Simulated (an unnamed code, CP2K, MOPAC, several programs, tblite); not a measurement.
Energy against volume for LiCNO (R3m) from a database of computed structures, at fixed shape and fractional coordinates, computed by several methods (PBE and r2SCAN, where shown, with plane waves in the unnamed code); the cell shown is that of r2SCAN. With free coordinates or axes held, a curve is too stiff, and on another method's shape its minimum isn't the method's own volume. It is trigonal, R3m (No. 160); conventional cell a = 3.235 Å, c = 14.248 Å, 10.76 Å³ an atom. Around Li lie 3 N at 2.15 Å and 3 O at 2.27 Å; around C lie 1 N at 1.18 Å and 1 O at 1.21 Å; around N lie 1 C at 1.18 Å and 3 Li at 2.15 Å; around O lie 1 C at 1.21 Å and 3 Li at 2.27 Å. No spin polarisation and no zero-point or thermal motion. Energies count from each curve's lowest point; fits are third-order Birch-Murnaghan.

```
Li C N O
1.0
     1.61770    0.93398    4.74919
    -1.61770    0.93398    4.74919
     0.00000   -1.86796    4.74919
Li C N O
1 1 1 1
Direct
  0.00658 0.00658 0.00658
  0.49711 0.49711 0.49711
  0.41407 0.41407 0.41407
  0.58224 0.58224 0.58224
```

GFN2-xTB (tblite), on the shape of the cell shown, as a cluster of 108 atoms at the zone centre:

| V (Å³/atom) | E (meV/atom) |
| --- | --- |
| 9.472 | 36.75 |
| 10.118 | 0.00 |
| 10.763 | 0.94 |
| 11.409 | 31.07 |
| 12.055 | 82.89 |

V₀ = 10.41 Å³ an atom and B₀ = 133 GPa.

PBE/SZV (CP2K), on the shape of the cell shown:

| V (Å³/atom) | E (meV/atom) |
| --- | --- |
| 9.472 | 439.39 |
| 10.118 | 252.01 |
| 10.763 | 124.78 |
| 11.409 | 44.19 |
| 12.055 | 0.00 |

The lowest point is an end point, so the minimum isn't bracketed.

GFN1-xTB (tblite), on the shape of the cell shown, as a cluster of 108 atoms at the zone centre:

| V (Å³/atom) | E (meV/atom) |
| --- | --- |
| 9.472 | 68.37 |
| 10.118 | 11.86 |
| 10.763 | 0.00 |
| 11.409 | 21.07 |
| 12.055 | 67.01 |

V₀ = 10.64 Å³ an atom and B₀ = 142 GPa.

PBE, on the shape of its own relaxed cell:
```
V (Å³/atom)  E (meV/atom)
     10.699         17.58
     11.041          4.21
     11.382          0.00
     11.724          3.75
     12.065         14.45
```
V₀ = 11.38 Å³ an atom and B₀ = 124 GPa.

PM7 (MOPAC), on the shape of the cell shown, as a cluster of 108 atoms at the zone centre:
```tsv
V (Å³/atom)	E (meV/atom)
9.472	121.19
10.118	36.28
10.763	0.00
11.409	6.48
12.055	45.36
```

Wall time of the runs, where recorded: PBE single point in the unnamed code (5 runs, 4 atoms), 2 to 2.4 s each on 2 threads. They ran on Arm Neoverse V1. The times give a sense of scale. The hosts were shared, and the unnamed code was a development build.
